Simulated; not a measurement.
# TiAl3Ni2: a trial structure relaxed

The task: take a trial cell of TiAl3Ni2 to zero force and stress.

Method: DFT PBE, scalar-relativistic, plane waves, PAW.

### 1 The system as given

It takes space group P4/mmm (No. 123, tetragonal). Conventional cell: a = 2.655 Å, b = 2.655 Å, c = 11.523 Å, α = 90.00°, β = 90.00°, γ = 90.00°. Ti (site symmetry 4/mmm) has 4 Ti at 2.65 Å and 8 Al at 2.69 Å as nearest neighbours. Around Al (site symmetry 4mm) lie 4 Al at 2.65 Å and 4 Ni at 2.69 Å and 4 Ti at 2.69 Å. Al (site symmetry 4/mmm) has 4 Al at 2.65 Å and 8 Ni at 2.69 Å as nearest neighbours. Around Ni (site symmetry 4mm) lie 4 Ni at 2.65 Å and 8 Al at 2.69 Å.

As a file:

```cif
data_structure
_symmetry_space_group_name_H-M 'P 1'
_symmetry_Int_Tables_number 1
_cell_length_a 2.6549
_cell_length_b 2.6549
_cell_length_c 11.5230
_cell_angle_alpha 90.000
_cell_angle_beta 90.000
_cell_angle_gamma 90.000
_cell_volume 81.22
loop_
_atom_site_label
_atom_site_type_symbol
_atom_site_fract_x
_atom_site_fract_y
_atom_site_fract_z
_atom_site_occupancy
Ti1 Ti 0.50000 0.50000 0.50000 1
Al1 Al 0.00000 0.00000 0.66667 1
Al2 Al 0.00000 0.00000 0.00000 1
Al3 Al 0.00000 0.00000 0.33333 1
Ni1 Ni 0.50000 0.50000 0.83333 1
Ni2 Ni 0.50000 0.50000 0.16667 1
```

The start is an ordering of an alloy on its end members' structure types: elements ordered on the sites of the TiAl type, Ti/Ni on Ti (P4/mmm, No. 123).

### 2 Probe: one point on a coarse mesh

Contents of input.yaml:

```yaml
crystal:
  lattice:
    - [2.65494167, 0.0, 0.0]
    - [0.0, 2.65494167, 0.0]
    - [0.0, 0.0, 11.52301611]
  atoms:
    - { symbol: Ti, position: [0.5, 0.5, 0.5] }
    - { symbol: Al, position: [0.0, 0.0, 0.66666667] }
    - { symbol: Al, position: [0.0, 0.0, 0.0] }
    - { symbol: Al, position: [0.0, 0.0, 0.33333333] }
    - { symbol: Ni, position: [0.5, 0.5, 0.83333333], spin: 2.0 }
    - { symbol: Ni, position: [0.5, 0.5, 0.16666667], spin: 2.0 }
basis:
  ecutwfc: 420
kpoints:
  mp_grid: { grid: [6, 6, 2] }
hamiltonian:
  xc: pbe
scf:
  occupations: { method: gaussian, width: 0.1 }
  lower_state_search: "off"
output:
  forces: true
  stress: true
  eigenvalues: true
  populations: true
magnetization:
  spin_polarized: true
```

Command:

```sh
$ dft run input.yaml --threads 1 --pin off --max-ram 2560MiB --backend cpu --events-out ev --progress --plain --runs-dir out
```

Output, cut to the lines that bear on the results:

```text
[...]
SCF converged after 20 iterations
Magnetization: -0.0000 μB (28.5000 up, 28.5000 down)
Absolute magnetization: 0.0000 μB (∫|ρ↑−ρ↓|, with the PAW one-centre terms)
Spin contamination: 0.0000 ħ² per cell (⟨S²⟩ above its minimum at these occupations)
Per-site moments (μB) at R_I (Å): [(-7.52595490345188e-6, 1.095163438875), (1.1643492386585673e-9, 1.095163438875), (-3.4107041888993416e-7, 1.095163438875), (1.1643492177533475e-9, 1.095163438875), (1.7272784606783963e-6, 1.095163438875), (1.7272784607147615e-6, 1.095163438875)]
Free energy (F): -15793.844854 eV
[...]
E sigma→0 (E₀):  -15793.837378 eV
Entropy (-TS):   -0.014952 eV (-2.492 meV/atom)
Fermi energy:    12.404462 eV
[...]
--- Forces (eV/Å), atoms counted from 1 ---
  atom   1  Ti     0.00000000     0.00000000     0.00000000
  atom   2  Al     0.00000000     0.00000000     2.05423621
  atom   3  Al     0.00000000     0.00000000     0.00000000
  atom   4  Al     0.00000000     0.00000000    -2.05423621
  atom   5  Ni     0.00000000     0.00000000     0.24129592
  atom   6  Ni     0.00000000     0.00000000    -0.24129592
[...]
--- Stress (GPa, compression-positive) ---
        6.563417       0.000000       0.000000
        0.000000       6.563417       0.000000
        0.000000       0.000000      -6.218342
  P = ⅓ Tr σ = 2.3028 GPa (23.028 kbar)
--- Band table (eV; the first three rows and the last of 40) ---
[...]
--- Löwdin populations: 6 sites ---
  site symbol       q [e]    m [muB]
     0     Ti     11.6350    -0.0000
     1     Al      3.3170     0.0000
     2     Al      3.3167    -0.0000
     3     Al      3.3170     0.0000
     4     Ni     17.5000     0.0000
     5     Ni     17.5000     0.0000
  spilling = 0.007267 (of n_electrons = 57.000000)
```

Wall time 14 s (1 thread of Intel Xeon Platinum 8259CL at 2.50GHz (Skylake/Cascade Lake), shared host); peak memory 0.48 GiB.

By site:

| atom | Löwdin electrons |
| --- | --- |
| Ti1 | 11.63 |
| Al2 | 3.32 |
| Al3 | 3.32 |
| Al4 | 3.32 |
| Ni5 | 17.50 |
| Ni6 | 17.50 |

The Löwdin counts miss 0.41 of the 57 electrons, which the atomic orbitals do not span, so they are no charges.

The probe gives pressure 2.3 GPa, largest force 2.05 eV/Å, gap on this mesh none (metal). A cheap, loose relaxation comes first.

### 3 Rough relaxation on the coarse mesh

input.yaml: that of step 2 with these lines changed.

```diff
@@ -28 +28,6 @@
   spin_polarized: true
+relax:
+  adjacent_minimum: "off"
+  f_tol: 0.04
+  max_steps: 70
+  cell: { stress_tol: 0.4 }
```

Command:

```sh
$ dft run input.yaml --threads 1 --pin off --max-ram 2560MiB --backend cpu --events-out ev --progress --plain --runs-dir out
```

Output:

```text
Warning: RAYON_NUM_THREADS=1 ignored (pool sized by the plan → 1); use --threads N
Engine: dft, x86_64-unknown-linux-gnu
Pseudopotentials: kind: paw
Pseudopotential: Ti, paw, valence charge 12, recommended cutoff 420 eV (normal), Ti.paw
Pseudopotential: Al, paw, valence charge 3, recommended cutoff 420 eV (normal), Al.paw
Pseudopotential: Ni, paw, valence charge 18, recommended cutoff 420 eV (normal), Ni.paw
Functional definition: PBE
  parameter kappa = 0.804
  parameter beta = 0.06672455060314922
  exchange = pbe_x(kappa = kappa, mu = beta*pi^2/3)
  correlation = pbe_c(beta = beta)
Crystal: 6 atoms, lattice volume = 81.222 Å³
Basis set: ecut = 420 eV, 1603 PW (Γ), exchange–correlation on 36×36×160 points (8 copies of the dense FFT grid, shifted against one another)
Bands: 37, of which v1, the nominal top of the filled ones, is band 29 counted from 1 (28 counted from 0)
Symmetry: 16 space group operations
Space group: P4/mmm (ITA 123), of the structure as read, at distance tolerance 4.3e-5 Å
Magnetic group: BNS 123.339 (UNI 999), of the structure as read, at distance tolerance 4.3e-5 Å
k-points: 20 of 72
Non-local potential: Ti, projectors of the file, l = 0: 3, l = 1: 2, l = 2: 3, l = 3: 1
Non-local potential: Al, projectors of the file, l = 0: 2, l = 1: 2, l = 2: 1
Non-local potential: Ni, projectors of the file, l = 0: 3, l = 1: 2, l = 2: 3, l = 3: 1
PAW form: soft (Blöchl's): semilocal exchange-correlation on the pseudo side does not see the compensation charge
PAW one-centre angular grid: Ti, 590 points (default); XC on 64 Gauss nodes
PAW one-centre angular grid: Al, 110 points (default); XC on 64 Gauss nodes
PAW one-centre angular grid: Ni, 590 points (default); XC on 64 Gauss nodes
Initial density: superposition of atomic densities (chi_scale 0.1, normalization cell)
Starting moments: Σ|m| = 4 μB on 2 of 6 sites
Initial wavefunctions: pseudopotential atomic-orbital guess
Functional: x = pbe(κ = 0.804, μ = 0.2195149727645171), c = pbe(β = 0.06672455060314922)
SCF iter   1: F=—  HF=-15794.158725 eV  |F-HF|=—  |Δ(HF+E_count)|=         —  Δρ=1.29e-1 (↑7.28e-2 ↓1.29e-1)  dr2=1.25e1  dr2_m=7.21e0  M=0.879 μB ∫|m|=1.424 μB  β_m=0.30  ethr=3.10e-3  ⟨swp⟩=7.7  Hψ=6315  notcnv=0
preconditioner: auto → Kerker (q_TF=auto, 2.572 Å⁻¹)  [metal: Δε(μ)=0.026 eV  Ē_g=5.905 eV  σ=0.100 eV  W_gap=0.14  n_scr=20 (ndim 8)  ℏωp=23.7 eV  f_vac=0.000  D(μ)=3.33/eV (n_scr^D=28)]
spin=Collinear: Kerker preconditioning applied to the charge; magnetization (m = ρ↑ − ρ↓) channel mixes plain (no charge-response kernel on spin).
SCF iter   2: F=—  HF=-15793.612199 eV  |F-HF|=—  |Δ(HF+E_count)|=   5.47e-1  Δρ=1.01e-1 (↑1.01e-1 ↓6.71e-2)  dr2=1.32e1  dr2_m=4.99e0  M=1.219 μB ∫|m|=1.988 μB  β_m=0.30  ethr=3.10e-3  ⟨swp⟩=2.2  Hψ=2464  notcnv=0  defer=102
SCF iter   3: F=—  HF=-15793.312064 eV  |F-HF|=—  |Δ(HF+E_count)|=   3.00e-1  Δρ=1.23e-1 (↑8.32e-2 ↓1.23e-1)  dr2=3.20e0  dr2_m=7.78e0  M=0.734 μB ∫|m|=1.552 μB  β_m=0.30  ethr=3.10e-3  ⟨swp⟩=2.2  Hψ=2083  notcnv=0  defer=102
SCF iter   4: F=—  HF=-15792.804238 eV  |F-HF|=—  |Δ(HF+E_count)|=   5.08e-1  Δρ=9.85e-2 (↑9.79e-2 ↓9.85e-2)  dr2=4.92e-1  dr2_m=7.13e0  M=0.805 μB ∫|m|=1.784 μB  β_m=0.30  ethr=3.10e-3  ⟨swp⟩=2.1  Hψ=2043  notcnv=0  defer=105
SCF iter   5: F=—  HF=-15793.131134 eV  |F-HF|=—  |Δ(HF+E_count)|=   3.27e-1  Δρ=7.86e-2 (↑7.76e-2 ↓7.86e-2)  dr2=7.99e-2  dr2_m=4.54e0  M=0.608 μB ∫|m|=1.545 μB  β_m=0.30  ethr=8.63e-4  ⟨swp⟩=2.1  Hψ=2485  notcnv=0  defer=105
SCF iter   6: F=—  HF=-15793.399594 eV  |F-HF|=—  |Δ(HF+E_count)|=   2.68e-1  Δρ=6.15e-2 (↑6.07e-2 ↓6.15e-2)  dr2=3.34e-2  dr2_m=2.78e0  M=0.522 μB ∫|m|=1.350 μB  β_m=0.30  ethr=1.40e-4  ⟨swp⟩=2.0  Hψ=2046  notcnv=0  defer=105
Mixer restart at iter 6: flushing history
spin-set hold released at iteration 6 (the charge has settled, or the pull on large starting moments outlasts its swing): the magnetisation degrees of freedom join the quasi-Newton model from the next iteration; the mixer history was flushed
SCF iter   7: F=—  HF=-15793.561542 eV  |F-HF|=—  |Δ(HF+E_count)|=   1.62e-1  Δρ=4.81e-2 (↑4.81e-2 ↓4.73e-2)  dr2=2.37e-2  dr2_m=1.69e0  M=0.478 μB ∫|m|=1.184 μB  β_m=0.61  ethr=5.86e-5  ⟨swp⟩=1.9  Hψ=1866  notcnv=0  defer=98
SCF iter   8: F=—  HF=-15793.831903 eV  |F-HF|=—  |Δ(HF+E_count)|=   2.70e-1  Δρ=1.45e-2 (↑3.10e-3 ↓1.45e-2)  dr2=7.94e-2  dr2_m=5.65e-2  M=0.228 μB ∫|m|=0.493 μB  β_m=0.50  ethr=4.15e-5  ⟨swp⟩=2.3  Hψ=2558  notcnv=0  defer=98
SCF iter   9: F=—  HF=-15793.836768 eV  |F-HF|=—  |Δ(HF+E_count)|=   4.86e-3  Δρ=1.01e-2 (↑1.01e-2 ↓2.22e-3)  dr2=2.05e-1  dr2_m=1.85e-2  M=0.155 μB ∫|m|=0.397 μB  β_m=0.49  ethr=4.15e-5  ⟨swp⟩=2.1  Hψ=2816  notcnv=0  defer=96
SCF iter  10: F=—  HF=-15793.837258 eV  |F-HF|=—  |Δ(HF+E_count)|=   4.90e-4  Δρ=7.06e-3 (↑7.06e-3 ↓1.48e-3)  dr2=8.56e-2  dr2_m=1.00e-2  M=0.138 μB ∫|m|=0.335 μB  β_m=0.56  ethr=4.15e-5  ⟨swp⟩=1.2  Hψ=1408  notcnv=0  defer=96
SCF iter  11: F=—  HF=-15793.841530 eV  |F-HF|=—  |Δ(HF+E_count)|=   4.27e-3  Δρ=2.09e-3 (↑2.09e-3 ↓2.08e-3)  dr2=5.98e-3  dr2_m=3.02e-3  M=0.082 μB ∫|m|=0.184 μB  β_m=0.78  ethr=4.15e-5  ⟨swp⟩=1.6  Hψ=1692  notcnv=0  defer=96
SCF iter  12: F=—  HF=-15793.844825 eV  |F-HF|=—  |Δ(HF+E_count)|=   3.29e-3  Δρ=6.82e-4 (↑6.82e-4 ↓6.30e-4)  dr2=1.75e-3  dr2_m=5.31e-5  M=0.011 μB ∫|m|=0.021 μB  β_m=0.80  ethr=1.05e-5  ⟨swp⟩=2.0  Hψ=1964  notcnv=0  defer=96
SCF iter  13: F=—  HF=-15793.844834 eV  |F-HF|=—  |Δ(HF+E_count)|=   8.49e-6  Δρ=1.33e-4 (↑1.08e-4 ↓1.33e-4)  dr2=2.01e-5  dr2_m=9.10e-6  M=0.004 μB ∫|m|=0.011 μB  β_m=0.88  ethr=3.07e-6  ⟨swp⟩=1.1  Hψ=1463  notcnv=0  defer=96
SCF iter  14: F=—  HF=-15793.844855 eV  |F-HF|=—  |Δ(HF+E_count)|=   2.10e-5  Δρ=1.52e-4 (↑1.52e-4 ↓8.85e-5)  dr2=5.27e-5  dr2_m=1.50e-6  M=0.001 μB ∫|m|=0.004 μB  β_m=0.88  ethr=3.53e-8  ⟨swp⟩=2.0  Hψ=2552  notcnv=0  defer=98
SCF iter  15: F=—  HF=-15793.844854 eV  |F-HF|=—  |Δ(HF+E_count)|=   4.51e-7  Δρ=4.56e-5 (↑1.31e-5 ↓4.56e-5)  dr2=4.20e-6  dr2_m=2.53e-7  M=0.000 μB ∫|m|=0.001 μB  β_m=0.94  ethr=3.53e-8  ⟨swp⟩=2.1  Hψ=1816  notcnv=0  defer=98
SCF iter  16: F=—  HF=-15793.844854 eV  |F-HF|=—  |Δ(HF+E_count)|=   2.82e-7  Δρ=3.88e-5 (↑2.85e-5 ↓3.88e-5)  dr2=4.72e-6  dr2_m=2.69e-8  M=0.000 μB ∫|m|=0.000 μB  β_m=0.94  ethr=7.37e-9  ⟨swp⟩=1.0  Hψ=1382  notcnv=0  defer=98
SCF iter  17: F=—  HF=-15793.844854 eV  |F-HF|=—  |Δ(HF+E_count)|=   1.85e-7  Δρ=6.63e-6 (↑1.62e-6 ↓6.63e-6)  dr2=1.37e-7  dr2_m=5.94e-9  M=-0.000 μB ∫|m|=0.000 μB  β_m=0.97  ethr=7.37e-9  ⟨swp⟩=1.0  Hψ=1382  notcnv=0  defer=98
iter 18 did not close the SCF: its close was put off for a magnetic moment that had not settled (scf_convergence_deferred on its scf_iter line)
SCF iter  18: F=-15793.844854 eV  HF=-15793.844854 eV  |F-HF|=6.43e-8  |Δ(HF+E_count)|=  9.50e-10  Δρ=4.09e-6 (↑3.97e-6 ↓4.09e-6)  dr2=6.43e-8  dr2_m=4.00e-10  M=-0.000 μB ∫|m|=0.000 μB  β_m=0.71  ethr=1.75e-10  ⟨swp⟩=9.6  Hψ=5684  notcnv=0
iter 19 did not close the SCF: its close was put off for a magnetic moment that had not settled (scf_convergence_deferred on its scf_iter line)
SCF iter  19: F=-15793.844854 eV  HF=-15793.844854 eV  |F-HF|=4.55e-11  |Δ(HF+E_count)|=   2.36e-9  Δρ=5.26e-7 (↑4.47e-7 ↓5.26e-7)  dr2=1.83e-10  dr2_m=1.14e-10  M=-0.000 μB ∫|m|=0.000 μB  β_m=0.85  ethr=1.13e-10  ⟨swp⟩=2.1  Hψ=3955  notcnv=0
SCF iter  20: F=-15793.844854 eV  HF=-15793.844854 eV  |F-HF|=1.62e-10  |Δ(HF+E_count)|=  2.00e-10  Δρ=3.44e-7 (↑3.44e-7 ↓2.42e-7)  dr2=1.86e-10  dr2_m=2.64e-11  M=-0.000 μB ∫|m|=0.000 μB  ethr=1.00e-12  ⟨swp⟩=1.1  Hψ=3575  notcnv=0
WARN: the starting moments were not kept: the SCF closed with an absolute magnetisation of 1.8e-5 μB, where they sum to 4 μB in size (2 sites). That is at most 0.1 of that sum. Measured as dr2_m measures the in/out step, that magnetisation stands 7.3e-11 eV from none, at or under the dr2_threshold of 1.0e-7 eV: it is no larger than a step whose dr2_m would equal this threshold. The system may hold no moment; this SCF shows only that its start led to no more than that. To try another start: raise the starting moments (crystal.atoms[].spin, magnetization.per_species, magnetization.initial_magnetization, or on a non-collinear deck that types none of these the spinor_matrix: blocks that start its atoms; where the total moment is fixed, keep their sum and leave initial_magnetization as it is; typed ones take the place of any that the run laid by itself, positive ones on a crystal's lanthanoids without a Hubbard term where scf.initial_density.shell_occupations: [] is typed) or, if the notice of its spin-set hold's release reads "site moments contracting" or "site moments show no strong build", lengthen the hold (scf.mixing.spin_hold: { on: { confirm: 4 } }). Each may lead to a state that holds a moment. A second SCF, from the converged charge density, with the starting moments and any scf.initial_density.shell_occupations laid on it anew, would have followed, and was not run: the deck does not ask for one (magnetization.retry_lost_moments is false, the default). To let it run, set magnetization.retry_lost_moments: true and run the deck again, where that key's refused combinations let it; where memory then withholds it, that run's warning says so.
SCF 1 converged in 20 iterations: F = -15793.844854 eV  dr2 = 1.86e-10
relax step   1: F+E_penalty+E_count = -15793.84485424 eV  Δ(F+E_penalty+E_count) = +0.000e0 eV  max|allowed force component| = 2.054e0 eV/Å  Δτ_max = 0.0000 Å  P = +2.303 GPa  Ω = 81.222 Å³  (20 SCF iters, dr2 threshold 1.00e-7 eV, accepted)
[... 27 lines left out ...]
relax step   2: F+E_penalty+E_count = -15794.59269055 eV  Δ(F+E_penalty+E_count) = -7.478e-1 eV  max|allowed force component| = 7.604e-1 eV/Å  Δτ_max = 0.1963 Å  P = -1.575 GPa  Ω = 82.114 Å³  energy of the carried Pulay correction = -3.060e-4 eV  (16 SCF iters, dr2 threshold 6.00e-7 eV, accepted)
[... 24 lines left out ...]
relax step   3: F+E_penalty+E_count = -15794.93730276 eV  Δ(F+E_penalty+E_count) = -3.446e-1 eV  max|allowed force component| = 3.032e-1 eV/Å  Δτ_max = 0.1060 Å  P = +0.673 GPa  Ω = 80.406 Å³  energy of the carried Pulay correction = +2.833e-4 eV  (13 SCF iters, dr2 threshold 6.00e-7 eV, accepted)
[... 21 lines left out ...]
relax step   4: F+E_penalty+E_count = -15795.06494890 eV  Δ(F+E_penalty+E_count) = -1.276e-1 eV  max|allowed force component| = 1.413e-1 eV/Å  Δτ_max = 0.0732 Å  P = +0.573 GPa  Ω = 80.365 Å³  energy of the carried Pulay correction = +2.976e-4 eV  (12 SCF iters, dr2 threshold 6.00e-7 eV, accepted)
[... 17 lines left out ...]
relax step   5: F+E_penalty+E_count = -15795.06860178 eV  Δ(F+E_penalty+E_count) = -3.653e-3 eV  max|allowed force component| = 1.954e-2 eV/Å  Δτ_max = 0.0217 Å  P = -0.034 GPa  Ω = 80.712 Å³  energy of the carried Pulay correction = +1.768e-4 eV  (10 SCF iters, dr2 threshold 6.00e-7 eV, accepted)
[... 15 lines left out ...]
relax step   6: F+E_penalty+E_count = -15795.07376560 eV  Δ(F+E_penalty+E_count) = -5.164e-3 eV  max|allowed force component| = 1.953e-2 eV/Å  Δτ_max = 0.0000 Å  P = +0.111 GPa  Ω = 80.712 Å³  stress off target by 1.89e-1 GPa  SCF on the basis re-selected at this cell (its energy is not comparable with the rows above)  (8 SCF iters)
basis re-selected at this cell: Δ(F+E_penalty+E_count) = -5.164e-3 eV, ΔP = +0.145 GPa vs the last step (what re-selecting the basis moved, of the pressure what is left beyond the Pulay correction that the steps carried, after the strain that the cell walked since its last selection, with what the two solves' SCF thresholds leave and, on support functions, any second-order correction that the steps lacked; it is no measure of the basis error at this ecutwfc). The dense FFT grid was sized anew with the basis: this SCF ran on 20×20×72 points, the steps before it on 18×18×80, so part of this shift can come from that change (see relax.cell in the input reference). This SCF's stress stands 1.89e-1 GPa from its target on what of the cell is left free (relax.cell.stress_tol is 4.00e-1 GPa) and its largest allowed force component is 1.95e-2 eV/Å (relax.f_tol is 4.00e-2 eV/Å): within both
SCF converged after 8 iterations
Magnetization: 0.0000 μB (28.5000 up, 28.5000 down)
Absolute magnetization: 0.0000 μB (∫|ρ↑−ρ↓|, with the PAW one-centre terms)
Spin contamination: 0.0000 ħ² per cell (⟨S²⟩ above its minimum at these occupations)
Per-site moments (μB) at R_I (Å): [(4.035453786373381e-7, 1.1674139372624053), (-8.460424513658165e-9, 1.037531838181157), (-6.7696716712382245e-9, 1.0332460863262796), (-8.460424523988607e-9, 1.037531838181156), (1.995041260341547e-7, 1.0332460863262796), (1.99504125824043e-7, 1.0332460863262798)]
Free energy (F): -15795.073766 eV
Harris-Foulkes:  -15795.073766 eV  (|F-HF|=1.86e-10)
Internal energy: -15795.058544 eV  (E = F + TS)
E sigma→0 (E₀):  -15795.066155 eV
Entropy (-TS):   -0.015221 eV (-2.537 meV/atom)
Fermi energy:    12.642709 eV
--- Per-component energies (eV) ---
  E_band       = -865.836610
  E_kinetic    = 917.510859
  E_local      = -11318.520790  (includes V_loc(G=0)·N_el)
  E_nonlocal   = 1314.468632
  E_hartree    = 4949.135770
  E_xc         = -389.934710
  E_vxc        = -432.384399  (∫ρ·V_xc dr)
  E_paw        = -5716.168731  (= ΣΔE_a)
  E_vpaw       = -1245.182587  (= ΣTr[D̂ρ^β])
  E_aug_tail   = 0.001153  (compensation charges beyond the density's cutoff)
  E_ewald      = -5551.550728
  E_smearing   = -0.015221  (= −TS)
  E_closure    = -0.000000  (closes the sum)
  Σ components = -15795.073766   (vs F -15795.073766, Δ=0.00e0)
--- Forces (eV/Å), atoms counted from 1 ---
  atom   1  Ti     0.00000000     0.00000000     0.00000000
  atom   2  Al     0.00000000     0.00000000     0.01739336
  atom   3  Al     0.00000000     0.00000000     0.00000000
  atom   4  Al     0.00000000     0.00000000    -0.01739336
  atom   5  Ni     0.00000000     0.00000000     0.01953233
  atom   6  Ni     0.00000000     0.00000000    -0.01953233
  max |Σ_I F_I| component: 1.59e-29 eV/Å
--- Stress (GPa, compression-positive) ---
        0.188978       0.000000       0.000000
        0.000000       0.188978       0.000000
        0.000000       0.000000      -0.045742
  P = ⅓ Tr σ = 0.1107 GPa (1.107 kbar)
--- Band table (eV; the first three rows and the last of 40) ---
  k-point 0 ↑: bands = ["-90.6355", "-90.6352", "-51.0405", "-51.0405", "-51.0401", "-51.0401", "-51.0354", "-51.0288", "-43.8975", "-20.3203", "-19.8638", "-19.8638", "2.0036", "3.4854", "4.4568", "7.6929", "8.3715", "9.5828", "9.7733", "9.8773", "10.7040", "10.7040", "10.9746", "10.9746", "11.2675", "11.2972", "11.7198", "11.9293", "13.2088", "14.6255", "14.6255", "14.9396", "15.9882", "19.3219", "19.3219", "19.7614", "20.7333"]
[... 3 lines left out ...]
--- Relaxed structure (5 steps of the walk, 5 accepted, 1 SCFs on fresh bases) ---
  F+E_penalty+E_count = -15795.07376560 eV   max|allowed force component| = 1.953e-2 eV/Å   (the final SCF, on the basis selected at the relaxed cell)
  cell:  # Å, volume = 80.7120 Å³
    - [2.8300943933634066, -2.361384742995341e-34, 0.0]
    - [-2.361384742995341e-34, 2.8300943933634066, 0.0]
    - [0.0, 0.0, 10.077109984750843]
  atoms:
    - { symbol: Ti, position: [0.5, 0.5, 0.49999999999999994] }
    - { symbol: Al, position: [-6.500383061535395e-34, -4.718019964017626e-34, 0.6993001685234321] }
    - { symbol: Al, position: [-3.111342895190002e-34, -4.0804496986098393e-35, 1.0036281354447147e-19] }
    - { symbol: Al, position: [-1.555104718470194e-33, -4.2703039554201575e-34, 0.3006998314765677] }
    - { symbol: Ni, position: [0.5, 0.5, 0.850504122792891] }
    - { symbol: Ni, position: [0.5, 0.5, 0.14949587720710908] }
--- Löwdin populations: 6 sites ---
  site symbol       q [e]    m [muB]
     0     Ti     11.5094     0.0000
     1     Al      3.3685    -0.0000
     2     Al      3.3033     0.0000
     3     Al      3.3685    -0.0000
     4     Ni     17.5037     0.0000
     5     Ni     17.5037     0.0000
  spilling = 0.007771 (of n_electrons = 57.000000)
```

Run time: 74 s. Hardware: 1 thread of Intel Xeon Platinum 8259CL at 2.50GHz (Skylake/Cascade Lake), shared host; peak memory 0.51 GiB.

Relaxation path:

```csv
step,E - E(step 1) (eV/cell),largest force component (eV/Å),pressure (GPa),volume (Å³)
1,0.0000,2.0542,2.30,81.22
2,-0.7478,0.7604,-1.58,82.11
3,-1.0924,0.3032,0.67,80.41
4,-1.2201,0.1413,0.57,80.36
5,-1.2237,0.0195,-0.03,80.71
6,-1.2289,0.0195,0.11,80.71
```

Step 1 is the start. Step 6 repeats the geometry before it on a plane-wave basis chosen anew for that cell, so its energy need not be comparable with the rows above.

|  | before | after | change |
| --- | --- | --- | --- |
| a (Å) | 2.655 | 2.830 | +6.6 % |
| b (Å) | 2.655 | 2.830 | +6.6 % |
| c (Å) | 11.523 | 10.077 | -12.5 % |
| volume (Å³/atom) | 13.54 | 13.45 | -0.6 % |
| shortest distance (Å) | 2.655 | 2.505 | -5.7 % |
| space group (0.01 Å) | P4/mmm | P4/mmm | same |

Forces and stress were held to the start's 16 operations: a distortion of lower symmetry was not tested.

Per atom:

| atom | Löwdin electrons |
| --- | --- |
| Ti1 | 11.51 |
| Al2 | 3.37 |
| Al3 | 3.30 |
| Al4 | 3.37 |
| Ni5 | 17.50 |
| Ni6 | 17.50 |

The Löwdin counts miss 0.44 of the 57 electrons, which the atomic orbitals do not span, so they are no charges.

[end of part 1 of 2]
